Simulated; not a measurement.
# AlCu3: a trial structure relaxed, part 2 of 2

Aim: relax AlCu3 from this start, structure listed in a database for this formula (Pmmn, No. 59), and see where it ends.

DFT PBE, scalar-relativistic, plane waves, PAW. Earlier steps stand in the parts before.

**4. Full relaxation**

File input.yaml:

```yaml
crystal:
  lattice:
    - [4.2427768756, 0.0, 0.0]
    - [0.0, 5.1423274266, 0.0]
    - [0.0, 0.0, 4.5818042833]
  atoms:
    - { symbol: Al, position: [0.0, 0.0, 0.6608800507] }
    - { symbol: Al, position: [0.5, 0.5, 0.3391199493] }
    - { symbol: Cu, position: [0.0, 0.5, 0.6614082838] }
    - { symbol: Cu, position: [0.5, 0.0, 0.3385917162] }
    - { symbol: Cu, position: [0.0, 0.251044257, 0.1597088075] }
    - { symbol: Cu, position: [0.0, 0.748955743, 0.1597088075] }
    - { symbol: Cu, position: [0.5, 0.248955743, 0.8402911925] }
    - { symbol: Cu, position: [0.5, 0.751044257, 0.8402911925] }
basis:
  ecutwfc: 420
kpoints:
  mp_grid: { grid: [10, 8, 8] }
hamiltonian:
  xc: pbe
scf:
  occupations: { method: gaussian, width: 0.1 }
output:
  forces: true
  stress: true
  eigenvalues: true
relax:
  adjacent_minimum: "off"
  f_tol: 0.01
  max_steps: 80
  cell: { stress_tol: 0.05 }
```

The program printed, cut to the lines that bear on the results:

```text
Warning: RAYON_NUM_THREADS=1 ignored (pool sized by the plan → 1); use --threads N
[...]
Pseudopotentials: kind: paw
Pseudopotential: Al, paw, valence charge 3, recommended cutoff 420 eV (normal), Al.paw
Pseudopotential: Cu, paw, valence charge 19, recommended cutoff 420 eV (normal), Cu.paw
Functional definition: PBE
[...]
Crystal: 8 atoms, lattice volume = 99.965 Å³
Basis set: ecut = 420 eV, 1969 PW (Γ), exchange–correlation on 60×72×64 points (8 copies of the dense FFT grid, shifted against one another)
Bands: 72, of which v1, the nominal top of the filled ones, is band 60 counted from 1 (59 counted from 0)
Symmetry: 8 space group operations
Space group: Pmmn (ITA 59), of the structure as read, at distance tolerance 4.6e-5 Å
k-points: 150 of 640
[...]
SCF iter   1: F=—  HF=-40827.587329 eV  |F-HF|=—  |Δ(HF+E_count)|=         —  Δρ=2.18e-3  dr2=3.17e-3  ethr=1.77e-3  ⟨swp⟩=5.2  Hψ=38976  notcnv=0  defer=192
[...]
  F+E_penalty+E_count = -40827.59871653 eV   max|allowed force component| = 6.620e-4 eV/Å   (the final SCF, on the basis selected at the relaxed cell)
  cell:  # Å, volume = 99.9949 Å³
    - [4.23633122019626, -3.103161083099862e-33, 2.9280283986571674e-18]
    - [-3.694405087745438e-33, 5.2085528302596265, -1.4297481061599674e-32]
    - [3.161998250660836e-18, -1.2739029340990587e-32, 4.531803494867097]
  atoms:
    - { symbol: Al, position: [-2.8170823934039538e-19, 8.071173025810696e-21, 0.6655793485734631] }
    - { symbol: Al, position: [0.5, 0.49999999999999994, 0.3344206514265369] }
    - { symbol: Cu, position: [-3.3423361375447625e-19, 0.49999999999999994, 0.6669837803280175] }
    - { symbol: Cu, position: [0.5, 8.07117302581086e-21, 0.33301621967198247] }
    - { symbol: Cu, position: [-3.0853284501134042e-19, 0.25085110478936806, 0.16485557830745015] }
    - { symbol: Cu, position: [-3.0853284501134086e-19, 0.7491488952106319, 0.16485557830745015] }
    - { symbol: Cu, position: [0.5, 0.24914889521063185, 0.8351444216925498] }
    - { symbol: Cu, position: [0.5, 0.7508511047893681, 0.8351444216925498] }
```

Run time: 7.5 min. Hardware: 1 thread of an Arm CPU, shared host; peak memory 0.92 GiB.

The steps of the relaxation:

| step | energy from step 1 (eV/cell) | largest force component (eV/Å) | pressure (GPa) | volume (Å³) |
| --- | --- | --- | --- | --- |
| 1 | 0.0000 | 0.0423 | 0.06 | 99.96 |
| 2 | -0.0049 | 0.0382 | 0.05 | 99.97 |
| 3 | -0.0110 | 0.0058 | 0.02 | 99.99 |
| 4 | -0.0110 | 0.0032 | -0.04 | 100.03 |
| 5 | -0.0111 | 0.0006 | 0.02 | 99.99 |
| 6 | -0.0111 | 0.0007 | 0.02 | 99.99 |

Step 1 is the start. Step 6 repeats the geometry before it on a plane-wave basis chosen anew for that cell, so its energy need not be comparable with the rows above.

|  | before | after | change |
| --- | --- | --- | --- |
| a (Å) | 4.243 | 4.236 | -0.2 % |
| b (Å) | 5.142 | 5.209 | +1.3 % |
| c (Å) | 4.582 | 4.532 | -1.1 % |
| volume (Å³/atom) | 12.50 | 12.50 | 0.0 % |
| shortest distance (Å) | 2.560 | 2.592 | +1.2 % |
| space group (0.01 Å) | Pmmn | Pmmn | same |

The run keeps the 8 symmetry operations of the start, so it could not have lowered the symmetry.

**5. Results**

What follows sums up all 2 parts. Changes of volume or cell count from the first structure of part 1.

Formation energies count from the elements, computed with the same settings in runs not shown here.

```
                          quantity                                                                      value
                              cell  a = 4.236 Å, b = 5.209 Å, c = 4.532 Å, α = 90.00°, β = 90.00°, γ = 90.00°
                       space group                                                              Pmmn (No. 59)
                            volume                                                              12.50 Å³/atom
                   gap on the mesh                                                               none (metal)
formation energy from the elements                                                             -0.192 eV/atom
```

What this shows: The space group stayed Pmmn, and from the first guess the volume went from 12.02 to 12.50 Å³/atom. With -0.19 eV/atom it lies under the elements, which doesn't yet make it stable against other compounds of them.
